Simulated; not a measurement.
# TeRh: densities and their differences, part 2 of 2

Aim: see in TeRh how the density differs from that of free atoms, which states sit where, how the functional moves the density, how the density follows a moved atom and where a hole goes. The geometry is as listed and is not relaxed.

DFT PBE, scalar-relativistic, plane waves, PAW.

## Step 5: The same cell with r2SCAN

The input, input.yaml:

```yaml
crystal:
  lattice:
    - [3.99, 0.0, 0.0]
    - [-1.995, 3.4554413611, 0.0]
    - [0.0, 0.0, 5.66]
  atoms:
    - { symbol: Te, position: [0.3333333333, 0.6666666667, 0.25] }
    - { symbol: Te, position: [0.6666666667, 0.3333333333, 0.75] }
    - { symbol: Rh, position: [0.0, 0.0, 0.0] }
    - { symbol: Rh, position: [0.0, 0.0, 0.5] }
basis:
  ecutwfc: 500
  fft_grid_basis: typed
kpoints:
  mp_grid: { grid: [9, 9, 6] }
hamiltonian:
  xc: r2scan
  pseudopotentials: { kind: paw }
scf:
  occupations: { method: gaussian, width: 0.05 }
output:
  forces: true
  stress: true
  eigenvalues: true
  bader: true
  write_density: true
  volumetric_format: npy
```

On the command line:

```
> dft run input.yaml --threads 1 --pin off --max-ram 2560MiB --backend cpu --events-out ev --progress --plain --runs-dir out
```

The log of the run, cut to the lines that bear on the results:

```text
Warning: RAYON_NUM_THREADS=1 ignored (pool sized by the plan → 1); use --threads N
[...]
Pseudopotentials: kind: paw
Pseudopotential: Te, paw, valence charge 16, recommended cutoff 500 eV (meta_gga), Te.paw
Pseudopotential: Rh, paw, valence charge 17, recommended cutoff 500 eV (meta_gga), Rh.paw
Functional definition: r2SCAN
[...]
Crystal: 4 atoms, lattice volume = 78.036 Å³
Basis set: ecut = 500 eV, 1995 PW (Γ), exchange–correlation on 120×120×180 points (64 copies of the dense FFT grid, shifted against one another)
Bands: 40, of which v1, the nominal top of the filled ones, is band 33 counted from 1 (32 counted from 0)
Symmetry: 24 space group operations
Space group: P63/mmc (ITA 194), of the structure as read, at distance tolerance 4.3e-5 Å
k-points: 48 of 486
[...]
SCF converged after 8 iterations
Free energy (F): -26821.557223 eV
[...]
E sigma→0 (E₀):  -26821.556181 eV
Entropy (-TS):   -0.002083 eV (-0.521 meV/atom)
Fermi energy:    16.678151 eV
[...]
--- Forces (eV/Å), atoms counted from 1 ---
  atom   1  Te    -0.00000000     0.00000000    -0.00000000
  atom   2  Te    -0.00000000    -0.00000000     0.00000000
  atom   3  Rh     0.00000000     0.00000000    -0.00000000
  atom   4  Rh    -0.00000000    -0.00000000     0.00000000
[...]
--- Stress (GPa, compression-positive) ---
        3.470310       0.000000       0.000000
       -0.000000       3.470310       0.000000
        0.000000       0.000000       3.264372
  P = ⅓ Tr σ = 3.4017 GPa (34.017 kbar)
--- Band table (eV; the first three rows and the last of 48) ---
[...]
--- Bader charges: 4 sites ---
  site symbol  charge [e]  shift [e]
     0     Te      0.1882     0.0010
     1     Te      0.1882     0.0010
     2     Rh     -0.1882     0.0010
     3     Rh     -0.1882     0.0010
  estimated error of the sums over rays = 4.1e-4 e
```

It took 72 s on 1 thread of Arm Neoverse N1, shared host; peak memory 0.58 GiB.

Density with r2SCAN less that of the base run, valid outside the PAW spheres.

The difference in a lattice plane of the grid's cell (edges 3.99 and 5.66 Å, at 0.000 of the third edge), which holds Rh.

Ten even steps from ' ' (-87.22 × 10⁻³ e/Å³) to '@' (63.05 × 10⁻³ e/Å³):
```
++==****++++++++++++++++++****==
@@%%**++++++++++++++++++++++**%%
##**++++++++++++++++++++++++++**
++++++++++++++++++++++++++++++++
++++++++++++++++++++++++++++++++
++++++++++++++++++++++++++++++++
##**++++++++++++++++++++++++++**
@@%%**++++++++++++++++++++++**%%
++==****++++++++++++++++++****==
  ::**##**++++++++++++++**##**::
++==****++++++++++++++++++****==
@@%%**++++++++++++++++++++++**%%
##**++++++++++++++++++++++++++**
++++++++++++++++++++++++++++++++
++++++++++++++++++++++++++++++++
++++++++++++++++++++++++++++++++
##**++++++++++++++++++++++++++**
@@%%**++++++++++++++++++++++**%%
++==****++++++++++++++++++****==
  ::**##**++++++++++++++**##**::
```
Columns run along the first of these edges and rows up along the second, over one cell in 16 and 20 even steps from the bottom left corner. Atoms in the plane (fractional): Rh at (0.00, 0.00), Rh at (0.00, 0.50).

> What differs between the two levels of theory?

r2SCAN has more density at the edge of the Rh core regions (up to 0.01 e/Å³) and less 1.3 Å from a Rh nucleus (by 0.006 e/Å³).
Bader charges are Te +0.24 and Rh −0.24 e with PBE and Te +0.19 and Rh −0.19 e with r2SCAN.

## Step 6: Moving Te2 by 0.05 Å

The shift is (0.050, 0.000, 0.000) Å; all periodic copies of the atom move with it.

The input, input.yaml:

```yaml
crystal:
  lattice:
    - [3.99, 0.0, 0.0]
    - [-1.995, 3.4554413611, 0.0]
    - [0.0, 0.0, 5.66]
  atoms:
    - { symbol: Te, position: [0.3333333333, 0.6666666667, 0.25] }
    - { symbol: Te, position: [0.679197995, 0.3333333333, 0.75] }
    - { symbol: Rh, position: [0.0, 0.0, 0.0] }
    - { symbol: Rh, position: [0.0, 0.0, 0.5] }
basis:
  ecutwfc: 500
  fft_grid_basis: typed
kpoints:
  mp_grid: { grid: [9, 9, 6] }
hamiltonian:
  xc: pbe
  pseudopotentials: { kind: paw }
scf:
  occupations: { method: gaussian, width: 0.05 }
output:
  forces: true
  stress: true
  eigenvalues: true
  bader: true
  write_density: true
  volumetric_format: npy
```

On the command line:

```
> dft run input.yaml --threads 1 --pin off --max-ram 2560MiB --backend cpu --events-out ev --progress --plain --runs-dir out
```

The log of the run, cut to the lines that bear on the results:

```text
Warning: RAYON_NUM_THREADS=1 ignored (pool sized by the plan → 1); use --threads N
[...]
[... 4 set-up lines as earlier in the session ...]
[...]
Crystal: 4 atoms, lattice volume = 78.036 Å³
Basis set: ecut = 500 eV, 1995 PW (Γ), exchange–correlation on 60×60×90 points (8 copies of the dense FFT grid, shifted against one another)
Bands: 40, of which v1, the nominal top of the filled ones, is band 33 counted from 1 (32 counted from 0)
Symmetry: 2 space group operations
Space group: Pm (ITA 6), of the structure as read, at distance tolerance 4.3e-5 Å
k-points: 164 of 486 (time reversal used)
[...]
SCF converged after 6 iterations
Free energy (F): -26766.821053 eV
[...]
E sigma→0 (E₀):  -26766.820281 eV
Entropy (-TS):   -0.001544 eV (-0.386 meV/atom)
Fermi energy:    16.700809 eV
[...]
--- Forces (eV/Å), atoms counted from 1 ---
  atom   1  Te     0.10227022    -0.00165161     0.00000000
  atom   2  Te    -0.41754164     0.01743337     0.00000000
  atom   3  Rh     0.15763527    -0.00789064     0.01469446
  atom   4  Rh     0.15763527    -0.00789064    -0.01469446
[...]
--- Stress (GPa, compression-positive) ---
        6.314193      -0.734672       0.000000
       -0.734672       6.268326       0.000000
        0.000000       0.000000       4.942548
  P = ⅓ Tr σ = 5.8417 GPa (58.417 kbar)
--- Band table (eV; the first three rows and the last of 164) ---
[...]
--- Bader charges: 4 sites ---
  site symbol  charge [e]  shift [e]
     0     Te      0.2433     0.0008
     1     Te      0.2445     0.0008
     2     Rh     -0.2439     0.0008
     3     Rh     -0.2439     0.0008
  estimated error of the sums over rays = 4.3e-4 e
```

Wall time 2.3 min (1 thread of Arm Neoverse N1, shared host); peak memory 0.66 GiB.

Change of the density less the rigid motion of the neutral atom's own density.

About 0.04 e is rearranged in the cell. The largest gain outside the cores, 0.008 e/Å³, lies at the edge of the Te core regions, and the largest loss, 0.008 e/Å³, at the edge of the Te core regions.

The force on it changes by 0.42 eV/Å along the move, against it: a stiffness of about 8.4 eV/Å² for this sublattice shift.

## Step 7: Removing 0.5 electron a cell

A uniform background keeps the cell neutral, and the atoms stay fixed.

The input, input.yaml:

```yaml
crystal:
  lattice:
    - [3.99, 0.0, 0.0]
    - [-1.995, 3.4554413611, 0.0]
    - [0.0, 0.0, 5.66]
  atoms:
    - { symbol: Te, position: [0.3333333333, 0.6666666667, 0.25] }
    - { symbol: Te, position: [0.6666666667, 0.3333333333, 0.75] }
    - { symbol: Rh, position: [0.0, 0.0, 0.0] }
    - { symbol: Rh, position: [0.0, 0.0, 0.5] }
total_charge: 0.5
basis:
  ecutwfc: 500
  fft_grid_basis: typed
kpoints:
  mp_grid: { grid: [9, 9, 6] }
hamiltonian:
  xc: pbe
  pseudopotentials: { kind: paw }
scf:
  occupations: { method: gaussian, width: 0.05 }
output:
  forces: true
  stress: true
  eigenvalues: true
  bader: true
  write_density: true
  volumetric_format: npy
```

On the command line:

```
> dft run input.yaml --threads 1 --pin off --max-ram 2560MiB --backend cpu --events-out ev --progress --plain --runs-dir out
```

The log of the run, cut to the lines that bear on the results:

```text
Warning: RAYON_NUM_THREADS=1 ignored (pool sized by the plan → 1); use --threads N
[...]
[... 4 set-up lines as earlier in the session ...]
[...]
Crystal: 4 atoms, lattice volume = 78.036 Å³
Basis set: ecut = 500 eV, 1995 PW (Γ), exchange–correlation on 60×60×90 points (8 copies of the dense FFT grid, shifted against one another)
Bands: 40, of which v1, the nominal top of the filled ones, is band 33 counted from 1 (32 counted from 0)
[... 2 set-up lines as earlier in the session ...]
k-points: 48 of 486
[...]
SCF iter   1: F=—  HF=-26775.378252 eV  |F-HF|=—  |Δ(HF+E_count)|=         —  Δρ=3.54e-2  dr2=1.09e0  ethr=1.77e-3  ⟨swp⟩=6.6  Hψ=7671  notcnv=0  defer=2
[...]
SCF converged after 8 iterations
Free energy (F): -26775.120237 eV
[...]
E sigma→0 (E₀):  -26775.118625 eV
Entropy (-TS):   -0.003224 eV (-0.806 meV/atom)
Fermi energy:    16.475275 eV
[...]
--- Forces (eV/Å), atoms counted from 1 ---
  atom   1  Te     0.00000000     0.00000000    -0.00000000
  atom   2  Te     0.00000000    -0.00000000     0.00000000
  atom   3  Rh    -0.00000000     0.00000000    -0.00000000
  atom   4  Rh     0.00000000    -0.00000000     0.00000000
[...]
--- Stress (GPa, compression-positive) ---
        5.123548      -0.000000       0.000000
        0.000000       5.123548       0.000000
        0.000000       0.000000       4.110013
  P = ⅓ Tr σ = 4.7857 GPa (47.857 kbar)
--- Band table (eV; the first three rows and the last of 48) ---
[...]
--- Bader charges: 4 sites ---
  site symbol  charge [e]  shift [e]
     0     Te      0.3828     0.0008
     1     Te      0.3829     0.0008
     2     Rh     -0.1329     0.0008
     3     Rh     -0.1328     0.0008
  estimated error of the sums over rays = 3.9e-4 e
```

Wall time 55 s (1 thread of Arm Neoverse N1, shared host); peak memory 0.43 GiB.

Change of density for each electron removed.

Density after less before, for each carrier, in a lattice plane of the grid's cell (edges 3.99 and 5.66 Å, at 0.000 of the third edge), which holds Rh.

Values in 10⁻³ per Å³, 12 rows by 8 columns:
```
-57.45 -23.74 -13.23 -10.49 -10.62 -10.49 -13.23 -23.74
-22.05 -13.48  -8.96 -12.26 -15.30 -12.26  -8.96 -13.48
 -9.74  -7.84  -7.39 -12.79 -17.11 -12.79  -7.39  -7.84
-22.05 -13.48  -8.96 -12.26 -15.30 -12.26  -8.96 -13.48
-57.45 -23.74 -13.23 -10.49 -10.62 -10.49 -13.23 -23.74
-50.57 -32.33 -17.25  -9.48  -8.10  -9.48 -17.25 -32.33
-57.45 -23.74 -13.23 -10.49 -10.62 -10.49 -13.23 -23.74
-22.05 -13.48  -8.96 -12.26 -15.30 -12.26  -8.96 -13.48
 -9.74  -7.84  -7.39 -12.79 -17.11 -12.79  -7.39  -7.84
-22.05 -13.48  -8.96 -12.26 -15.30 -12.26  -8.96 -13.48
-57.45 -23.74 -13.23 -10.49 -10.62 -10.49 -13.23 -23.74
-50.57 -32.33 -17.25  -9.48  -8.10  -9.48 -17.25 -32.33
```
Columns run along the first of these edges and rows up along the second, over one cell in 8 and 12 even steps from the bottom left corner. Atoms in the plane (fractional): Rh at (0.00, 0.00), Rh at (0.00, 0.50).

> Describe the change of density.

- In space (atomic cells sized by Bader volumes, not orbital character) the change of density that the hole brings, screening included, divides as Te about 55 % and Rh about 45 %; this need not match the band edge's orbital character.
- Outside the cores it is densest at the edge of the Te core regions.
- There is almost no counter-flow of charge.

## Step 8: What came out

The summary covers parts 1 to 2.

| quantity | value |
| --- | --- |
| gap on the mesh | none (metal) |
| pressure | 5.8 GPa |
| Bader charges | Te +0.24, Rh -0.24 e |
| the states at the Fermi level | Rh 4d (60 %), Te 5p (30 %) and Te 5s (10 %) |
| with r2SCAN | gap none (metal), 3.4 GPa, 72 s against 56 s |
| stiffness against the shift of Te2 | 8.4 eV/Å² |

**Reading.** Rh–Te (2.70 Å): Δρ is +0.06 e/Å³ at the midpoint. Rh–Rh (2.83 Å): Δρ is +0.04 e/Å³ at the midpoint. r2SCAN has more density at the edge of the Rh core regions (up to 0.01 e/Å³) and less 1.3 Å from a Rh nucleus (by 0.006 e/Å³). In space (atomic cells sized by Bader volumes, not orbital character) the change of density that the hole brings, screening included, divides as Te about 55 % and Rh about 45 %; this need not match the band edge's orbital character. The runs treat Te without spin-orbit coupling.

In a charged cell the pressure and stress hold a term of the neutralising background, so they aren't those of the solid.
